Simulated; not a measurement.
# TiRh: biaxial against axial strain

The task, for TiRh: strain the cell in the xy plane and along z independently.

Program: an electronic-structure code. Level of theory: DFT PBE, scalar-relativistic, plane waves, PAW. These are calculated values, not measurements.

## Step 1: The structure to begin with

It takes space group P4/mmm (No. 123, tetragonal). The conventional cell has a = 2.988 Å, b = 2.988 Å, c = 3.350 Å, α = 90.00°, β = 90.00°, γ = 90.00°. Around Ti (site symmetry 4/mmm) lie 8 Rh at 2.70 Å and 4 Ti at 2.99 Å. Around Rh (site symmetry 4/mmm) lie 8 Ti at 2.70 Å and 4 Rh at 2.99 Å.

Coordinates:

```cif
data_structure
_symmetry_space_group_name_H-M 'P 1'
_symmetry_Int_Tables_number 1
_cell_length_a 2.9880
_cell_length_b 2.9880
_cell_length_c 3.3500
_cell_angle_alpha 90.000
_cell_angle_beta 90.000
_cell_angle_gamma 90.000
_cell_volume 29.91
loop_
_atom_site_label
_atom_site_type_symbol
_atom_site_fract_x
_atom_site_fract_y
_atom_site_fract_z
_atom_site_occupancy
Ti1 Ti 0.50000 0.50000 0.50000 1
Rh1 Rh 0.00000 0.00000 0.00000 1
```

No relaxation comes first: the listed cell is the starting point.

## Step 2: The reference: the undisturbed cell on the scan's mesh

Input file input.yaml:

```yaml
crystal:
  lattice:
    - [2.988, 0.0, 0.0]
    - [0.0, 2.988, 0.0]
    - [0.0, 0.0, 3.35]
  atoms:
    - { symbol: Ti, position: [0.5, 0.5, 0.5] }
    - { symbol: Rh, position: [0.0, 0.0, 0.0] }
basis:
  ecutwfc: 420
kpoints:
  mp_grid: { grid: [16, 16, 14] }
hamiltonian:
  xc: pbe
scf:
  occupations: { method: gaussian, width: 0.15 }
output:
  forces: true
  stress: true
  eigenvalues: true
```

The log of the run (excerpt; [...] marks lines left out):

```text
Warning: RAYON_NUM_THREADS=1 ignored (pool sized by the plan → 1); use --threads N
[...]
Pseudopotentials: kind: paw
Pseudopotential: Ti, paw, valence charge 12, recommended cutoff 420 eV (normal), Ti.paw
Pseudopotential: Rh, paw, valence charge 17, recommended cutoff 420 eV (normal), Rh.paw
Functional definition: PBE
[...]
Crystal: 2 atoms, lattice volume = 29.909 Å³
Basis set: ecut = 420 eV, 575 PW (Γ), exchange–correlation on 40×40×48 points (8 copies of the dense FFT grid, shifted against one another)
Bands: 19, of which v1, the nominal top of the filled ones, is band 15 counted from 1 (14 counted from 0)
Symmetry: 16 space group operations
Space group: P4/mmm (ITA 123), of the structure as read, at distance tolerance 3.1e-5 Å
k-points: 360 of 3584
[...]
SCF iter   1: F=—  HF=-8904.046587 eV  |F-HF|=—  |Δ(HF+E_count)|=         —  Δρ=4.57e-3  dr2=1.96e-3  ethr=1.77e-3  ⟨swp⟩=4.3  Hψ=26182  notcnv=0
[...]
SCF iter   6: F=-8904.046928 eV  HF=-8904.046928 eV  |F-HF|=5.37e-10  |Δ(HF+E_count)|=  8.69e-10  Δρ=2.92e-6  dr2=1.27e-9  ethr=1.96e-10  ⟨swp⟩=2.3  Hψ=22912  notcnv=0
the search or the solves at the SCF's close seem to have found levels that the self-consistency loop had missed (the run counts 1). By its estimate they hold under 1e-12 electrons; where the run keeps them, the occupations were computed again with them
[...]
SCF converged after 6 iterations
Free energy (F): -8904.046928 eV
[...]
E sigma→0 (E₀):  -8904.031993 eV
Entropy (-TS):   -0.029871 eV (-14.936 meV/atom)
Fermi energy:    18.481989 eV
[...]
--- Forces (eV/Å), atoms counted from 1 ---
  atom   1  Ti    -0.00000000    -0.00000000     0.00000000
  atom   2  Rh    -0.00000000     0.00000000     0.00000000
[...]
--- Stress (GPa, compression-positive) ---
       -0.050127       0.000000       0.000000
        0.000000      -0.050127       0.000000
        0.000000       0.000000       1.717443
  P = ⅓ Tr σ = 0.5391 GPa (5.391 kbar)
--- Band table (eV; the first three rows and the last of 360) ---
  k-point 0: bands = ["-60.3794", "-38.9733", "-28.2539", "-28.2242", "-28.2242", "-15.1722", "-15.0721", "-15.0721", "11.0540", "13.2883", "13.4157", "16.0364", "16.0364", "16.7053", "18.7929", "19.6906", "20.9850", "21.0838", "21.0838"]
[...]
```

It took 6.5 s on 1 thread of an x86-64 CPU, shared host; peak memory 0.51 GiB.

Reference values: F = -8904.0469 eV; pressure 0.54 GPa; largest force 0.000 eV/Å; gap on the mesh none (metal).

## Step 3: Setting up biaxial against axial strain

The cell is strained by p along both x and y and by q along z, with fractional coordinates fixed.

## Step 4: Point p = -0.050, q = -0.050

input.yaml: that of step 2 with these lines changed.

```diff
@@ -2,5 +2,5 @@
   lattice:
-    - [2.988, 0.0, 0.0]
-    - [0.0, 2.988, 0.0]
-    - [0.0, 0.0, 3.35]
+    - [2.8386, 0.0, 0.0]
+    - [0.0, 2.8386, 0.0]
+    - [0.0, 0.0, 3.1825]
   atoms:
```

The log of the run (excerpt; [...] marks lines left out):

```text
Warning: RAYON_NUM_THREADS=1 ignored (pool sized by the plan → 1); use --threads N
[...]
Pseudopotentials: kind: paw
Pseudopotential: Ti, paw, valence charge 12, recommended cutoff 420 eV (normal), Ti.paw
Pseudopotential: Rh, paw, valence charge 17, recommended cutoff 420 eV (normal), Rh.paw
Functional definition: PBE
[...]
Crystal: 2 atoms, lattice volume = 25.643 Å³
Basis set: ecut = 420 eV, 495 PW (Γ), exchange–correlation on 40×40×48 points (8 copies of the dense FFT grid, shifted against one another)
Bands: 19, of which v1, the nominal top of the filled ones, is band 15 counted from 1 (14 counted from 0)
Symmetry: 16 space group operations
Space group: P4/mmm (ITA 123), of the structure as read, at distance tolerance 2.9e-5 Å
k-points: 360 of 3584
[...]
SCF iter   1: F=—  HF=-8903.554705 eV  |F-HF|=—  |Δ(HF+E_count)|=         —  Δρ=7.75e-3  dr2=1.06e-2  ethr=1.77e-3  ⟨swp⟩=4.3  Hψ=26402  notcnv=0
[...]
SCF iter   6: F=-8903.553340 eV  HF=-8903.553340 eV  |F-HF|=7.44e-10  |Δ(HF+E_count)|=   4.57e-9  Δρ=3.37e-6  dr2=1.64e-9  ethr=2.77e-10  ⟨swp⟩=2.2  Hψ=22912  notcnv=0
[...]
SCF converged after 6 iterations
Free energy (F): -8903.553340 eV
[...]
E sigma→0 (E₀):  -8903.540532 eV
Entropy (-TS):   -0.025617 eV (-12.808 meV/atom)
Fermi energy:    22.199035 eV
[...]
--- Forces (eV/Å), atoms counted from 1 ---
  atom   1  Ti     0.00000000    -0.00000000    -0.00000000
  atom   2  Rh    -0.00000000     0.00000000     0.00000000
[...]
--- Stress (GPa, compression-positive) ---
       40.734093      -0.000000       0.000000
       -0.000000      40.734093      -0.000000
        0.000000      -0.000000      43.972905
  P = ⅓ Tr σ = 41.8137 GPa (418.137 kbar)
--- Band table (eV; the first three rows and the last of 360) ---
  k-point 0: bands = ["-57.0925", "-35.0072", "-25.0024", "-24.9228", "-24.9228", "-11.2206", "-11.0579", "-11.0579", "14.0731", "15.7610", "15.9234", "19.2234", "19.2234", "20.0692", "22.5215", "23.6580", "25.2771", "25.4121", "25.4121"]
[...]
```

Wall time 4.2 s (1 thread of an x86-64 CPU, shared host); peak memory 0.5 GiB.

## Step 5: At p = -0.050, q = 0.000

input.yaml: that of step 4 with these lines changed.

```diff
@@ -4,3 +4,3 @@
     - [0.0, 2.8386, 0.0]
-    - [0.0, 0.0, 3.1825]
+    - [0.0, 0.0, 3.35]
   atoms:
```

The log of the run (excerpt; [...] marks lines left out):

```text
[...]
SCF converged after 6 iterations
Free energy (F): -8903.835167 eV
[...]
E sigma→0 (E₀):  -8903.822174 eV
Entropy (-TS):   -0.025987 eV (-12.993 meV/atom)
Fermi energy:    20.740097 eV
[...]
--- Forces (eV/Å), atoms counted from 1 ---
  atom   1  Ti     0.00000000    -0.00000000     0.00000000
  atom   2  Rh    -0.00000000     0.00000000     0.00000000
[...]
--- Stress (GPa, compression-positive) ---
       25.786798       0.000000       0.000000
        0.000000      25.786798       0.000000
        0.000000       0.000000      23.425021
  P = ⅓ Tr σ = 24.9995 GPa (249.995 kbar)
--- Band table (eV; the first three rows and the last of 360) ---
  k-point 0: bands = ["-58.2431", "-36.3999", "-26.1610", "-26.0489", "-26.0489", "-12.6220", "-12.4385", "-12.4385", "12.9991", "14.8737", "15.1001", "18.1051", "18.1051", "19.1805", "20.9092", "22.3031", "23.7752", "23.9266", "23.9266"]
[...]
```

Run time: 5.4 s. Hardware: 1 thread of an x86-64 CPU, shared host; peak memory 0.5 GiB.

## Step 6: Point p = -0.050, q = 0.050

input.yaml: that of step 5 with these lines changed.

```diff
@@ -4,3 +4,3 @@
     - [0.0, 2.8386, 0.0]
-    - [0.0, 0.0, 3.35]
+    - [0.0, 0.0, 3.5175]
   atoms:
```

The log of the run (excerpt; [...] marks lines left out):

```text
Warning: RAYON_NUM_THREADS=1 ignored (pool sized by the plan → 1); use --threads N
[...]
Pseudopotentials: kind: paw
Pseudopotential: Ti, paw, valence charge 12, recommended cutoff 420 eV (normal), Ti.paw
Pseudopotential: Rh, paw, valence charge 17, recommended cutoff 420 eV (normal), Rh.paw
Functional definition: PBE
[...]
Crystal: 2 atoms, lattice volume = 28.343 Å³
Basis set: ecut = 420 eV, 543 PW (Γ), exchange–correlation on 40×40×48 points (8 copies of the dense FFT grid, shifted against one another)
Bands: 19, of which v1, the nominal top of the filled ones, is band 15 counted from 1 (14 counted from 0)
Symmetry: 16 space group operations
Space group: P4/mmm (ITA 123), of the structure as read, at distance tolerance 3.0e-5 Å
k-points: 360 of 3584
[...]
SCF iter   1: F=—  HF=-8903.959952 eV  |F-HF|=—  |Δ(HF+E_count)|=         —  Δρ=8.08e-3  dr2=2.66e-2  ethr=1.77e-3  ⟨swp⟩=4.3  Hψ=26248  notcnv=0
[...]
SCF iter   6: F=-8903.957712 eV  HF=-8903.957712 eV  |F-HF|=1.36e-9  |Δ(HF+E_count)|=   2.79e-9  Δρ=7.98e-6  dr2=9.98e-9  ethr=3.45e-10  ⟨swp⟩=5.3  Hψ=29986  notcnv=0
[...]
SCF converged after 6 iterations
Free energy (F): -8903.957712 eV
[...]
E sigma→0 (E₀):  -8903.944915 eV
Entropy (-TS):   -0.025594 eV (-12.797 meV/atom)
Fermi energy:    19.421444 eV
[...]
--- Forces (eV/Å), atoms counted from 1 ---
  atom   1  Ti     0.00000000    -0.00000000    -0.00000000
  atom   2  Rh    -0.00000000     0.00000000     0.00000000
[...]
--- Stress (GPa, compression-positive) ---
       14.815543      -0.000000       0.000000
       -0.000000      14.815543      -0.000000
        0.000000      -0.000000       6.244846
  P = ⅓ Tr σ = 11.9586 GPa (119.586 kbar)
--- Band table (eV; the first three rows and the last of 360) ---
  k-point 0: bands = ["-59.2679", "-37.6760", "-27.1989", "-27.0492", "-27.0492", "-13.8980", "-13.7030", "-13.7030", "12.0432", "14.0694", "14.3546", "17.1385", "17.1385", "18.3649", "19.4642", "20.9756", "22.4303", "22.5658", "22.5658"]
[...]
```

It took 4.6 s on 1 thread of an x86-64 CPU, shared host; peak memory 0.47 GiB.

## Step 7: p = 0.000, q = -0.050

input.yaml: that of step 6 with these lines changed.

```diff
@@ -2,5 +2,5 @@
   lattice:
-    - [2.8386, 0.0, 0.0]
-    - [0.0, 2.8386, 0.0]
-    - [0.0, 0.0, 3.5175]
+    - [2.988, 0.0, 0.0]
+    - [0.0, 2.988, 0.0]
+    - [0.0, 0.0, 3.1825]
   atoms:
```

The log of the run (excerpt; [...] marks lines left out):

```text
Warning: RAYON_NUM_THREADS=1 ignored (pool sized by the plan → 1); use --threads N
[...]
Pseudopotentials: kind: paw
Pseudopotential: Ti, paw, valence charge 12, recommended cutoff 420 eV (normal), Ti.paw
Pseudopotential: Rh, paw, valence charge 17, recommended cutoff 420 eV (normal), Rh.paw
Functional definition: PBE
[...]
Crystal: 2 atoms, lattice volume = 28.414 Å³
Basis set: ecut = 420 eV, 535 PW (Γ), exchange–correlation on 40×40×48 points (8 copies of the dense FFT grid, shifted against one another)
Bands: 19, of which v1, the nominal top of the filled ones, is band 15 counted from 1 (14 counted from 0)
Symmetry: 16 space group operations
Space group: P4/mmm (ITA 123), of the structure as read, at distance tolerance 3.1e-5 Å
k-points: 360 of 3584
[...]
SCF iter   1: F=—  HF=-8903.971730 eV  |F-HF|=—  |Δ(HF+E_count)|=         —  Δρ=5.86e-3  dr2=6.43e-3  ethr=1.77e-3  ⟨swp⟩=4.3  Hψ=26273  notcnv=0
[...]
SCF converged after 6 iterations
Free energy (F): -8903.971790 eV
[...]
E sigma→0 (E₀):  -8903.957350 eV
Entropy (-TS):   -0.028880 eV (-14.440 meV/atom)
Fermi energy:    19.756218 eV
[...]
--- Forces (eV/Å), atoms counted from 1 ---
  atom   1  Ti    -0.00000000    -0.00000000     0.00000000
  atom   2  Rh     0.00000000     0.00000000     0.00000000
[...]
--- Stress (GPa, compression-positive) ---
       10.519283       0.000000       0.000000
        0.000000      10.519283       0.000000
        0.000000       0.000000      14.552542
  P = ⅓ Tr σ = 11.8637 GPa (118.637 kbar)
--- Band table (eV; the first three rows and the last of 360) ---
  k-point 0: bands = ["-59.3023", "-37.7071", "-27.1797", "-27.1610", "-27.1610", "-13.8849", "-13.8215", "-13.8215", "11.9962", "14.1232", "14.1933", "17.1136", "17.1136", "17.5346", "20.2619", "20.8429", "22.3601", "22.4308", "22.4308"]
[...]
```

Run time: 6.6 s. Hardware: 1 thread of an x86-64 CPU, shared host; peak memory 0.5 GiB.

## Step 8: p = 0.000, q = 0.050

input.yaml: that of step 7 with these lines changed.

```diff
@@ -4,3 +4,3 @@
     - [0.0, 2.988, 0.0]
-    - [0.0, 0.0, 3.1825]
+    - [0.0, 0.0, 3.5175]
   atoms:
```

The log of the run (excerpt; [...] marks lines left out):

```text
Warning: RAYON_NUM_THREADS=1 ignored (pool sized by the plan → 1); use --threads N
[...]
Pseudopotentials: kind: paw
Pseudopotential: Ti, paw, valence charge 12, recommended cutoff 420 eV (normal), Ti.paw
Pseudopotential: Rh, paw, valence charge 17, recommended cutoff 420 eV (normal), Rh.paw
Functional definition: PBE
[...]
Crystal: 2 atoms, lattice volume = 31.405 Å³
Basis set: ecut = 420 eV, 599 PW (Γ), exchange–correlation on 40×40×48 points (8 copies of the dense FFT grid, shifted against one another)
Bands: 19, of which v1, the nominal top of the filled ones, is band 15 counted from 1 (14 counted from 0)
Symmetry: 16 space group operations
Space group: P4/mmm (ITA 123), of the structure as read, at distance tolerance 3.2e-5 Å
k-points: 360 of 3584
[...]
SCF iter   1: F=—  HF=-8904.009477 eV  |F-HF|=—  |Δ(HF+E_count)|=         —  Δρ=4.66e-3  dr2=4.49e-3  ethr=1.77e-3  ⟨swp⟩=4.3  Hψ=25960  notcnv=0
[...]
SCF iter   6: F=-8904.009538 eV  HF=-8904.009538 eV  |F-HF|=6.37e-11  |Δ(HF+E_count)|=   9.95e-9  Δρ=3.44e-6  dr2=1.51e-9  ethr=1.24e-10  ⟨swp⟩=1.9  Hψ=21477  notcnv=0
[...]
SCF converged after 6 iterations
Free energy (F): -8904.009538 eV
[...]
E sigma→0 (E₀):  -8903.994630 eV
Entropy (-TS):   -0.029816 eV (-14.908 meV/atom)
Fermi energy:    17.291250 eV
[...]
--- Forces (eV/Å), atoms counted from 1 ---
  atom   1  Ti     0.00000000    -0.00000000     0.00000000
  atom   2  Rh    -0.00000000     0.00000000     0.00000000
[...]
--- Stress (GPa, compression-positive) ---
       -7.331594       0.000000       0.000000
        0.000000      -7.331594       0.000000
        0.000000       0.000000      -9.390200
  P = ⅓ Tr σ = -8.0178 GPa (-80.178 kbar)
--- Band table (eV; the first three rows and the last of 360) ---
  k-point 0: bands = ["-61.3376", "-40.1366", "-29.2155", "-29.1670", "-29.1670", "-16.3395", "-16.2244", "-16.2244", "10.2141", "12.5311", "12.7122", "15.1057", "15.1057", "15.9467", "17.4679", "18.5575", "19.7468", "19.8532", "19.8532"]
[...]
```

Run time: 4.4 s. Hardware: 1 thread of an x86-64 CPU, shared host; peak memory 0.51 GiB.

## Step 9: p = 0.050, q = -0.050

input.yaml: that of step 8 with these lines changed.

```diff
@@ -2,5 +2,5 @@
   lattice:
-    - [2.988, 0.0, 0.0]
-    - [0.0, 2.988, 0.0]
-    - [0.0, 0.0, 3.5175]
+    - [3.1374, 0.0, 0.0]
+    - [0.0, 3.1374, 0.0]
+    - [0.0, 0.0, 3.1825]
   atoms:
```

The log of the run (excerpt; [...] marks lines left out):

```text
[...]
SCF converged after 6 iterations
Free energy (F): -8903.986942 eV
[...]
E sigma→0 (E₀):  -8903.969571 eV
Entropy (-TS):   -0.034743 eV (-17.371 meV/atom)
Fermi energy:    17.566679 eV
[...]
--- Forces (eV/Å), atoms counted from 1 ---
  atom   1  Ti     0.00000000    -0.00000000    -0.00000000
  atom   2  Rh    -0.00000000     0.00000000     0.00000000
[...]
--- Stress (GPa, compression-positive) ---
       -7.188681      -0.000000       0.000000
       -0.000000      -7.188681      -0.000000
        0.000000      -0.000000      -6.520943
  P = ⅓ Tr σ = -6.9661 GPa (-69.661 kbar)
--- Band table (eV; the first three rows and the last of 360) ---
  k-point 0: bands = ["-61.2235", "-40.0767", "-29.0893", "-29.0891", "-29.0891", "-16.2300", "-16.2190", "-16.2190", "10.2576", "12.6760", "12.6874", "15.3007", "15.3007", "15.3871", "18.2318", "18.3519", "19.8390", "19.8530", "19.8530"]
[...]
```

Wall time 4.9 s (1 thread of an x86-64 CPU, shared host); peak memory 0.52 GiB.

## Step 10: Point p = 0.050, q = 0.000

input.yaml: that of step 9 with these lines changed.

```diff
@@ -4,3 +4,3 @@
     - [0.0, 3.1374, 0.0]
-    - [0.0, 0.0, 3.1825]
+    - [0.0, 0.0, 3.35]
   atoms:
```

The log of the run (excerpt; [...] marks lines left out):

```text
Warning: RAYON_NUM_THREADS=1 ignored (pool sized by the plan → 1); use --threads N
[...]
Pseudopotentials: kind: paw
Pseudopotential: Ti, paw, valence charge 12, recommended cutoff 420 eV (normal), Ti.paw
Pseudopotential: Rh, paw, valence charge 17, recommended cutoff 420 eV (normal), Rh.paw
Functional definition: PBE
[...]
Crystal: 2 atoms, lattice volume = 32.975 Å³
Basis set: ecut = 420 eV, 659 PW (Γ), exchange–correlation on 48×48×48 points (8 copies of the dense FFT grid, shifted against one another)
Bands: 19, of which v1, the nominal top of the filled ones, is band 15 counted from 1 (14 counted from 0)
Symmetry: 16 space group operations
Space group: P4/mmm (ITA 123), of the structure as read, at distance tolerance 3.2e-5 Å
k-points: 360 of 3584
[...]
SCF iter   1: F=—  HF=-8903.887954 eV  |F-HF|=—  |Δ(HF+E_count)|=         —  Δρ=3.54e-3  dr2=8.16e-4  ethr=1.77e-3  ⟨swp⟩=4.2  Hψ=25862  notcnv=0
[...]
SCF iter   6: F=-8903.888495 eV  HF=-8903.888495 eV  |F-HF|=5.09e-9  |Δ(HF+E_count)|=   5.71e-9  Δρ=5.00e-6  dr2=6.39e-9  ethr=2.78e-10  ⟨swp⟩=1.9  Hψ=24097  notcnv=0
[...]
SCF converged after 6 iterations
Free energy (F): -8903.888495 eV
[...]
E sigma→0 (E₀):  -8903.871379 eV
Entropy (-TS):   -0.034231 eV (-17.115 meV/atom)
Fermi energy:    16.450581 eV
[...]
--- Forces (eV/Å), atoms counted from 1 ---
  atom   1  Ti     0.00000000    -0.00000000    -0.00000000
  atom   2  Rh    -0.00000000     0.00000000     0.00000000
[...]
--- Stress (GPa, compression-positive) ---
      -14.951371      -0.000000       0.000000
       -0.000000     -14.951371      -0.000000
        0.000000      -0.000000     -12.775342
  P = ⅓ Tr σ = -14.2260 GPa (-142.260 kbar)
--- Band table (eV; the first three rows and the last of 360) ---
  k-point 0: bands = ["-62.2000", "-41.2394", "-30.0607", "-30.0604", "-30.0604", "-17.4119", "-17.3702", "-17.3702", "9.4253", "11.9076", "11.9623", "14.2813", "14.2813", "14.6295", "16.8904", "17.3688", "18.5692", "18.6232", "18.6232"]
[...]
```

Run time: 6 s. Hardware: 1 thread of an x86-64 CPU, shared host; peak memory 0.53 GiB.

## Step 11: Point p = 0.050, q = 0.050

input.yaml: that of step 10 with these lines changed.

```diff
@@ -4,3 +4,3 @@
     - [0.0, 3.1374, 0.0]
-    - [0.0, 0.0, 3.35]
+    - [0.0, 0.0, 3.5175]
   atoms:
```

The log of the run (excerpt; [...] marks lines left out):

```text
[...]
SCF converged after 6 iterations
Free energy (F): -8903.722855 eV
[...]
E sigma→0 (E₀):  -8903.704942 eV
Entropy (-TS):   -0.035826 eV (-17.913 meV/atom)
Fermi energy:    15.405657 eV
[...]
--- Forces (eV/Å), atoms counted from 1 ---
  atom   1  Ti     0.00000000     0.00000000     0.00000000
  atom   2  Rh    -0.00000000     0.00000000     0.00000000
[...]
--- Stress (GPa, compression-positive) ---
      -19.836757       0.000000       0.000000
        0.000000     -19.836757       0.000000
        0.000000       0.000000     -19.284094
  P = ⅓ Tr σ = -19.6525 GPa (-196.525 kbar)
--- Band table (eV; the first three rows and the last of 360) ---
  k-point 0: bands = ["-63.0929", "-42.2885", "-30.9510", "-30.9452", "-30.9452", "-18.4724", "-18.4090", "-18.4090", "8.6818", "11.1981", "11.2995", "13.3886", "13.3886", "13.9248", "15.6854", "16.4003", "17.4390", "17.5117", "17.5117"]
[...]
```

Run time: 5.2 s. Hardware: 1 thread of an x86-64 CPU, shared host; peak memory 0.53 GiB.

## Step 12: Point p = -0.050, q = -0.025

input.yaml: that of step 11 with these lines changed.

```diff
@@ -2,5 +2,5 @@
   lattice:
-    - [3.1374, 0.0, 0.0]
-    - [0.0, 3.1374, 0.0]
-    - [0.0, 0.0, 3.5175]
+    - [2.8386, 0.0, 0.0]
+    - [0.0, 2.8386, 0.0]
+    - [0.0, 0.0, 3.26625]
   atoms:
```

The log of the run (excerpt; [...] marks lines left out):

```text
[...]
SCF converged after 6 iterations
Free energy (F): -8903.715903 eV
[...]
E sigma→0 (E₀):  -8903.702882 eV
Entropy (-TS):   -0.026043 eV (-13.021 meV/atom)
Fermi energy:    21.456352 eV
[...]
--- Forces (eV/Å), atoms counted from 1 ---
  atom   1  Ti     0.00000000    -0.00000000    -0.00000000
  atom   2  Rh    -0.00000000     0.00000000     0.00000000
[...]
--- Stress (GPa, compression-positive) ---
       32.613023      -0.000000       0.000000
       -0.000000      32.613023      -0.000000
        0.000000      -0.000000      33.341105
  P = ⅓ Tr σ = 32.8557 GPa (328.557 kbar)
--- Band table (eV; the first three rows and the last of 360) ---
  k-point 0: bands = ["-57.6848", "-35.7162", "-25.5986", "-25.5027", "-25.5027", "-11.9368", "-11.7604", "-11.7604", "13.5199", "15.3061", "15.5015", "18.6433", "18.6433", "19.6152", "21.6949", "22.9791", "24.5076", "24.6540", "24.6540"]
[...]
```

Wall time 4.3 s (1 thread of an x86-64 CPU, shared host); peak memory 0.49 GiB.

## Step 13: Point p = -0.050, q = 0.025

input.yaml: that of step 12 with these lines changed.

```diff
@@ -4,3 +4,3 @@
     - [0.0, 2.8386, 0.0]
-    - [0.0, 0.0, 3.26625]
+    - [0.0, 0.0, 3.43375]
   atoms:
```

The log of the run (excerpt; [...] marks lines left out):

```text
[...]
SCF converged after 6 iterations
Free energy (F): -8903.914517 eV
[...]
E sigma→0 (E₀):  -8903.901579 eV
Entropy (-TS):   -0.025877 eV (-12.938 meV/atom)
Fermi energy:    20.060315 eV
[...]
--- Forces (eV/Å), atoms counted from 1 ---
  atom   1  Ti     0.00000000    -0.00000000    -0.00000000
  atom   2  Rh    -0.00000000     0.00000000     0.00000000
[...]
--- Stress (GPa, compression-positive) ---
       19.949707      -0.000000       0.000000
       -0.000000      19.949707      -0.000000
        0.000000      -0.000000      14.404590
  P = ⅓ Tr σ = 18.1013 GPa (181.013 kbar)
--- Band table (eV; the first three rows and the last of 360) ---
  k-point 0: bands = ["-58.7691", "-37.0556", "-26.6926", "-26.5627", "-26.5627", "-13.2778", "-13.0882", "-13.0882", "12.5078", "14.4622", "14.7189", "17.6052", "17.6052", "18.7647", "20.1653", "21.6334", "23.0816", "23.2293", "23.2293"]
[...]
```

Wall time 4.2 s (1 thread of an x86-64 CPU, shared host); peak memory 0.5 GiB.

(Part 1 of 2 ends here.)
